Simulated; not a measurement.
# C3H9BFNO: single points with varied inputs

How do the results and run time of C3H9BFNO respond when the settings are drawn wide?

Method: the settings change from run to run; program: unnamed code, Gaussian basis.

## (1) The relaxed structure

The geometry comes from an earlier relaxation with PBE0-D4 in a triple-zeta def2 set; it is a stationary point, not always the lowest conformer.

SMILES `CC(C)OB(N)F`, 16 atoms, charge 0, spin multiplicity 1.

Atoms are counted from 1 here; the program's logs count them from 0.

Bond lengths: C1–C2 1.515 Å, C1–H8 1.093 Å, C1–H9 1.093 Å, C1–H10 1.092 Å, C2–C3 1.512 Å, C2–O4 1.426 Å, C2–H11 1.096 Å, C3–H12 1.091 Å, C3–H13 1.092 Å, C3–H14 1.093 Å, O4–B5 1.358 Å, B5–N6 1.401 Å, B5–F7 1.347 Å, N6–H15 1.003 Å, N6–H16 1.003 Å. Angles: C2–C1–H8 110.2°, C2–C1–H9 110.6°, C2–C1–H10 110.8°, H8–C1–H9 108.5°, H8–C1–H10 108.6°, H9–C1–H10 108.1°, C1–C2–C3 112.6°, C1–C2–O4 109.7°, C1–C2–H11 109.0°, C3–C2–O4 107.4°, C3–C2–H11 109.3°, O4–C2–H11 108.8°, C2–C3–H12 110.7°, C2–C3–H13 110.5°, C2–C3–H14 110.3°, H12–C3–H13 108.5°, H12–C3–H14 108.3°, H13–C3–H14 108.5° and more.

## (2) B2PLYP/def2-SVPD

Input file in.yaml:

```yaml
crystal:
  periodic: [false, false, false]
  atoms:
    - {symbol: C, position_ang: [-0.512014, -1.672680, -0.160411]}
    - {symbol: C, position_ang: [0.062749, -0.495143, 0.599744]}
    - {symbol: C, position_ang: [1.383741, -0.819881, 1.259715]}
    - {symbol: O, position_ang: [0.289441, 0.591261, -0.296351]}
    - {symbol: B, position_ang: [-0.692129, 1.473625, -0.614651]}
    - {symbol: N, position_ang: [-0.453515, 2.510534, -1.526717]}
    - {symbol: F, position_ang: [-1.912723, 1.371647, -0.054114]}
    - {symbol: H, position_ang: [0.176974, -1.985182, -0.949154]}
    - {symbol: H, position_ang: [-0.676692, -2.519063, 0.510515]}
    - {symbol: H, position_ang: [-1.468224, -1.409876, -0.617195]}
    - {symbol: H, position_ang: [-0.655835, -0.178529, 1.364260]}
    - {symbol: H, position_ang: [1.774415, 0.051081, 1.788744]}
    - {symbol: H, position_ang: [1.263151, -1.635403, 1.976077]}
    - {symbol: H, position_ang: [2.117381, -1.123671, 0.508970]}
    - {symbol: H, position_ang: [0.436034, 2.636004, -1.972416]}
    - {symbol: H, position_ang: [-1.155756, 3.182675, -1.772617]}
basis:
  gaussian: {orbitals: def2-SVPD}
hamiltonian: {xc: {name: B2PLYP}}
output: {forces: true}
```

Command:

```sh
dft run in.yaml --threads 2 --pin off --events-out ev --progress --plain --max-ram 20480MiB --backend cpu
```

What it wrote, cut to the lines that bear on the results:

```text
Functional definition: B2PLYP
  name "B2PLYP"
  cite "Grimme, J. Chem. Phys. 124, 034108 (2006) doi:10.1063/1.2148954"
  cite "Becke, Phys. Rev. A 38, 3098 (1988) doi:10.1103/PhysRevA.38.3098"
  cite "Lee, Yang & Parr, Phys. Rev. B 37, 785 (1988) doi:10.1103/PhysRevB.37.785"
[...]
2152 factors; integrals over basis functions are off by at most 9.7e-4 eV
[...]
mean field -10166.47433827 eV, -373.6110408476 hartree, gradient 5.5e-6 eV, S^2 0.000000; 0 other end points of the search recorded, 0 dependent functions left out
7 core orbitals not correlated: weight in the atoms' cores, before any rotation towards them, 1.000 or more for the frozen orbitals, at most 0.000 for the correlated occupied ones
reference -10166.47453695 eV, -373.6110481490 hartree; 21, 21 occupied and 190, 190 virtual orbitals, 2152 factors
second order -36.16160285 eV of doubles, -0.00000000 eV of singles
[...]
Total energy: -10176.23816972 eV, -373.9698550353 hartree
Atom 0 at    -0.512014    -1.672680    -0.160411 Å, force    -0.063009    -0.043845    -0.062695 eV/Å
Atom 1 at     0.062749    -0.495143     0.599744 Å, force     0.015365    -0.116532     0.105284 eV/Å
Atom 2 at     1.383741    -0.819881     1.259715 Å, force     0.088092    -0.005115     0.070371 eV/Å
Atom 3 at     0.289441     0.591261    -0.296351 Å, force     0.081704     0.098036    -0.096287 eV/Å
Atom 4 at    -0.692129     1.473625    -0.614651 Å, force     0.306094     0.055458    -0.148794 eV/Å
Atom 5 at    -0.453515     2.510534    -1.526717 Å, force    -0.037389     0.011730    -0.001277 eV/Å
Atom 6 at    -1.912723     1.371647    -0.054114 Å, force    -0.429962    -0.064653     0.216824 eV/Å
Atom 7 at     0.176974    -1.985182    -0.949154 Å, force     0.124119    -0.049119    -0.134808 eV/Å
Atom 8 at    -0.676692    -2.519063     0.510515 Å, force    -0.036445    -0.155209     0.129875 eV/Å
Atom 9 at    -1.468224    -1.409876    -0.617195 Å, force    -0.168462     0.039761    -0.080476 eV/Å
Atom 10 at    -0.655835    -0.178529     1.364260 Å, force    -0.101087     0.061295     0.102691 eV/Å
Atom 11 at     1.774415     0.051081     1.788744 Å, force     0.063431     0.156182     0.096315 eV/Å
Atom 12 at     1.263151    -1.635403     1.976077 Å, force    -0.022219    -0.146719     0.128219 eV/Å
Atom 13 at     2.117381    -1.123671     0.508970 Å, force     0.120846    -0.051754    -0.136852 eV/Å
Atom 14 at     0.436034     2.636004    -1.972416 Å, force     0.204541     0.043148    -0.115128 eV/Å
Atom 15 at    -1.155756     3.182675    -1.772617 Å, force    -0.145618     0.167336    -0.073261 eV/Å
Dipole moment:     0.132008     0.016597    -0.080657 e Å
```

Wall time 30 s (2 threads of AMD EPYC 7R13, shared host); peak memory 0.91 GiB.

Largest force 0.486 eV/Å, dipole 0.75 D.

## (3) BLYP/6-31++G**

Set apart from the defaults: unrestricted orbitals.

Edit in.yaml of step 2 so:

```diff
@@ -20,4 +20,5 @@
 basis:
-  gaussian: {orbitals: def2-SVPD}
-hamiltonian: {xc: {name: B2PLYP}}
+  gaussian: {orbitals: "6-31++G**"}
+magnetization: {spin_polarized: true, initial_magnetization: 0}
+hamiltonian: {xc: {name: BLYP}}
 output: {forces: true}
```

Same command.

What it wrote, cut to the lines that bear on the results:

```text
Functional definition: BLYP
  name "BLYP"
  cite "Becke, Phys. Rev. A 38, 3098 (1988) doi:10.1103/PhysRevA.38.3098"
  cite "Lee, Yang & Parr, Phys. Rev. B 37, 785 (1988) doi:10.1103/PhysRevB.37.785"
[...]
1825 factors; their error is unknown
[...]
mean field -10189.71842208 eV, -374.4652451721 hartree, gradient 2.7e-5 eV, S^2 0.000000; 0 other end points of the search recorded, 0 dependent functions left out
[...]
reference -10189.71893959 eV, -374.4652641903 hartree; 28, 28 occupied and 159, 159 virtual orbitals, 1825 factors
Total energy: -10189.71893959 eV, -374.4652641903 hartree
Atom 0 at    -0.512014    -1.672680    -0.160411 Å, force    -0.169706    -0.264141    -0.162293 eV/Å
Atom 1 at     0.062749    -0.495143     0.599744 Å, force    -0.171575    -0.264727     0.444855 eV/Å
Atom 2 at     1.383741    -0.819881     1.259715 Å, force     0.285805    -0.065245     0.189205 eV/Å
[...]
Atom 6 at    -1.912723     1.371647    -0.054114 Å, force    -1.081673    -0.039215     0.471431 eV/Å
Atom 7 at     0.176974    -1.985182    -0.949154 Å, force     0.186632    -0.121939    -0.249868 eV/Å
Atom 8 at    -0.676692    -2.519063     0.510515 Å, force    -0.067565    -0.278169     0.184004 eV/Å
Atom 9 at    -1.468224    -1.409876    -0.617195 Å, force    -0.287261     0.026259    -0.150651 eV/Å
Atom 10 at    -0.655835    -0.178529     1.364260 Å, force    -0.208685     0.079055     0.241785 eV/Å
Atom 11 at     1.774415     0.051081     1.788744 Å, force     0.151689     0.249921     0.175630 eV/Å
Atom 12 at     1.263151    -1.635403     1.976077 Å, force    -0.007140    -0.244071     0.230235 eV/Å
Atom 13 at     2.117381    -1.123671     0.508970 Å, force     0.251364    -0.093823    -0.203175 eV/Å
Atom 14 at     0.436034     2.636004    -1.972416 Å, force     0.487963     0.100655    -0.269287 eV/Å
Atom 15 at    -1.155756     3.182675    -1.772617 Å, force    -0.366422     0.393425    -0.161647 eV/Å
Dipole moment:     0.124913     0.023830    -0.081128 e Å
```

It took 8 s on 2 threads of AMD EPYC 7R13, shared host.

Largest force 1.181 eV/Å, dipole 0.72 D, ⟨S²⟩ 0.000.

## (4) RPBE/STO-3G

Options: unrestricted orbitals, a grid of angular degree 47, high accuracy.

Edit in.yaml of step 3 so:

```diff
@@ -20,5 +20,6 @@
 basis:
-  gaussian: {orbitals: "6-31++G**"}
+  gaussian: {orbitals: STO-3G, final_grid: {core_spheres: 20, valence_spheres: 16, degree: 47}}
 magnetization: {spin_polarized: true, initial_magnetization: 0}
-hamiltonian: {xc: {name: BLYP}}
+hamiltonian: {xc: {name: RPBE}}
+accuracy: high
 output: {forces: true}
```

Launched as before.

What it wrote, cut to the lines that bear on the results:

```text
Functional definition: RPBE
  name "RPBE"
  cite "Hammer, Hansen & Nørskov, Phys. Rev. B 59, 7413 (1999) doi:10.1103/PhysRevB.59.7413"
  cite "Perdew, Burke & Ernzerhof, Phys. Rev. Lett. 77, 3865 (1996) doi:10.1103/PhysRevLett.77.3865"
[...]
991 factors; integrals over basis functions are off by at most 5.1e-9 eV
[...]
mean field -10058.10135928 eV, -369.6284073276 hartree, gradient 5.6e-8 eV, S^2 0.000000; 0 other end points of the search recorded, 0 dependent functions left out
[...]
reference -10058.10136235 eV, -369.6284074404 hartree; 28, 28 occupied and 16, 16 virtual orbitals, 991 factors
Total energy: -10058.10136235 eV, -369.6284074404 hartree
Atom 0 at    -0.512014    -1.672680    -0.160411 Å, force    -0.468596    -1.199301    -0.501394 eV/Å
Atom 1 at     0.062749    -0.495143     0.599744 Å, force    -0.882140     0.628326     0.402357 eV/Å
[...]
Atom 6 at    -1.912723     1.371647    -0.054114 Å, force    -0.662423    -0.002157     0.285548 eV/Å
Atom 7 at     0.176974    -1.985182    -0.949154 Å, force     0.346826    -0.209045    -0.459442 eV/Å
Atom 8 at    -0.676692    -2.519063     0.510515 Å, force    -0.105595    -0.539063     0.355798 eV/Å
Atom 9 at    -1.468224    -1.409876    -0.617195 Å, force    -0.574360     0.159774    -0.282634 eV/Å
Atom 10 at    -0.655835    -0.178529     1.364260 Å, force    -0.795364     0.075103     0.937119 eV/Å
Atom 11 at     1.774415     0.051081     1.788744 Å, force     0.246935     0.523390     0.333790 eV/Å
Atom 12 at     1.263151    -1.635403     1.976077 Å, force    -0.030539    -0.479953     0.441606 eV/Å
Atom 13 at     2.117381    -1.123671     0.508970 Å, force     0.444831    -0.176350    -0.389676 eV/Å
Atom 14 at     0.436034     2.636004    -1.972416 Å, force     1.769813     0.468371    -1.059346 eV/Å
Atom 15 at    -1.155756     3.182675    -1.772617 Å, force    -1.320143     1.442784    -0.593606 eV/Å
Dipole moment:     0.026682     0.027583    -0.044229 e Å
```

Wall time 4.7 s (2 threads of AMD EPYC 7R13, shared host).

Largest force 2.997 eV/Å, dipole 0.28 D, ⟨S²⟩ 0.000.

## (5) r2SCAN0/ANO-RCC-VTZP

Options: atoms shaken by 0.08 Å, D3(BJ) with three-body dispersion.

Input file in.yaml:

```yaml
crystal:
  periodic: [false, false, false]
  atoms:
    - {symbol: C, position_ang: [-0.536944, -1.682692, -0.319460]}
    - {symbol: C, position_ang: [-0.078301, -0.617504, 0.696968]}
    - {symbol: C, position_ang: [1.494806, -0.765679, 1.221760]}
    - {symbol: O, position_ang: [0.223419, 0.607693, -0.352418]}
    - {symbol: B, position_ang: [-0.645929, 1.487282, -0.519270]}
    - {symbol: N, position_ang: [-0.362047, 2.487410, -1.559701]}
    - {symbol: F, position_ang: [-1.892407, 1.293466, -0.063627]}
    - {symbol: H, position_ang: [0.189219, -1.987844, -0.937205]}
    - {symbol: H, position_ang: [-0.752070, -2.538546, 0.538628]}
    - {symbol: H, position_ang: [-1.472469, -1.322593, -0.498234]}
    - {symbol: H, position_ang: [-0.635197, -0.254972, 1.390604]}
    - {symbol: H, position_ang: [1.757633, -0.030688, 1.768034]}
    - {symbol: H, position_ang: [1.206005, -1.609764, 1.994921]}
    - {symbol: H, position_ang: [2.098106, -1.187837, 0.443608]}
    - {symbol: H, position_ang: [0.519055, 2.663035, -1.835992]}
    - {symbol: H, position_ang: [-1.062711, 3.247552, -1.839502]}
basis:
  gaussian: {orbitals: ANO-RCC-VTZP}
hamiltonian: {xc: {name: r2SCAN0}, dispersion: d3bjatm}
```

Command:

```sh
dft run in.yaml --threads 2 --pin off --events-out ev --progress --plain --max-ram 20480MiB --backend cuda --devices 0, --max-vram 18GiB
```

What it wrote, cut to the lines that bear on the results:

```text
Functional definition: r2SCAN0
  name "r2SCAN0"
  cite "Bursch, Neugebauer, Ehlert & Grimme, J. Chem. Phys. 156, 134105 (2022) doi:10.1063/5.0086040"
  cite "Furness, Kaplan, Ning, Perdew & Sun, J. Phys. Chem. Lett. 11, 8208 (2020) doi:10.1021/acs.jpclett.0c02405"
  cite "Furness, Kaplan, Ning, Perdew & Sun, J. Phys. Chem. Lett. 11, 9248 (2020) doi:10.1021/acs.jpclett.0c03077"
  parent r2scan
[...]
2134 factors; their error is unknown
[...]
mean field -10193.10154844 eV, -374.5895727726 hartree, gradient 6.9e-5 eV, S^2 0.000000; 0 other end points of the search recorded, 0 dependent functions left out
reference -10193.10156643 eV, -374.5895734338 hartree; 28, 28 occupied and 308, 308 virtual orbitals, 2134 factors
Total energy: -10193.20300803 eV, -374.5933013441 hartree
Relativity: scalar
```

It took 5.5 s on 1 × H100 (card shared with other runs) with 2 threads of AMD EPYC 7R13, shared host; peak host memory 1.1 GiB.

(Continued in part 2 of 2.)
